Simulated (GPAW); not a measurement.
Write an ASE script for GPAW 26.7.0 that does the following.

```
Task                : relaxation of cell and atoms
Functional          : PBEsol
Potentials or basis : PAW data sets generated in the run's folder for this functional
Cutoff              : 600 eV
Basis               : pw
k mesh              : 5 × 5 × 4
Occupations         : fermi-dirac, width 0.05 eV
Spin                : no spin polarisation
Maxiter             : 150
Optimizer           : BFGS
Fmax                : 0.02 eV/Å
Max steps           : 60
Convergence         : density=1e-05 forces=0.0001
```

Crystal: Al3Pt2.

```
Pt Al
1.0
     4.20714    0.00000    0.00000
    -2.10357    3.64349    0.00000
     0.00000    0.00000    5.18896
Pt Al
2 3
Direct
  0.66667 0.33333 0.83387
  0.33333 0.66667 0.16613
  0.66667 0.33333 0.35317
  0.33333 0.66667 0.64683
  0.00000 0.00000 0.00000
```

The cell comes from a database or a generator and needn't be the stable form of this composition.

These files were run (other wordings do the same):

run.py

```python
from ase import Atoms
from ase.filters import FrechetCellFilter
from ase.io import write
from ase.optimize import BFGS
from gpaw import GPAW, PW, setup_paths

setup_paths.insert(0, '.')

atoms = Atoms(['Pt', 'Pt', 'Al', 'Al', 'Al'],
              cell=[[4.2071400339, 0.0, 0.0],
                    [-2.103570017, 3.6434901467, 0.0],
                    [0.0, 0.0, 5.18896172]],
              scaled_positions=[[0.6666666667, 0.3333333333, 0.8338745],
                                [0.3333333333, 0.6666666667, 0.1661255],
                                [0.6666666667, 0.3333333333, 0.35316977],
                                [0.3333333333, 0.6666666667, 0.64683023],
                                [0.0, 0.0, 0.0]],
              pbc=True)

calc = GPAW(mode=PW(600),
            xc='PBEsol',
            kpts={'size': (5, 5, 4), 'gamma': True},
            occupations={'name': 'fermi-dirac', 'width': 0.05},
            nbands=38,
            convergence={'density': 1e-05, 'forces': 0.0001},
            maxiter=150,
            txt='gpaw.txt')
atoms.calc = calc
opt = BFGS(FrechetCellFilter(atoms), trajectory='relax.traj', logfile='-')
done = opt.run(fmax=0.02, steps=60)
calc.write('gs.gpw')
write('result.traj', atoms)
print('Converged:', done)
print('Cell:', atoms.cell.cellpar().round(4))
print('Volume:', round(atoms.get_volume(), 4))
print(atoms.get_scaled_positions().round(5))
```

Potentials or basis: PAW data sets generated in the run's folder for this functional, pw.

Run with:

```bash
$ gpaw-setup -f PBEsol Al Pt
$ OMP_NUM_THREADS=1 python run.py
```

Results of the run:

| Property | Result |
| --- | --- |
| Relaxed volume | 15.95 Å³/atom |
| Relaxed cell | a = 4.227 Å, b = 4.227 Å, c = 5.156 Å, α = 90.00°, β = 90.00°, γ = 120.00° |
| Space group after relaxing (to 0.05 Å) | P-3m1 (No. 164) |
| Energy gained by relaxing | 1.5 meV/atom |
| Ionic steps | 7 |
| Pressure after relaxing | -0.1 GPa |
| Largest force after relaxing | 0.018 eV/Å |
| Band gap on the k mesh | none (metal or under the smearing width) |

Caveat: the real-space grid changes only in steps as the cell moves.

It took 2.4 min on 1 thread of Intel(R) Xeon(R) Platinum 8375C CPU @ 2.90GHz (Ice Lake) (shared host), peak memory 0.32 GiB.
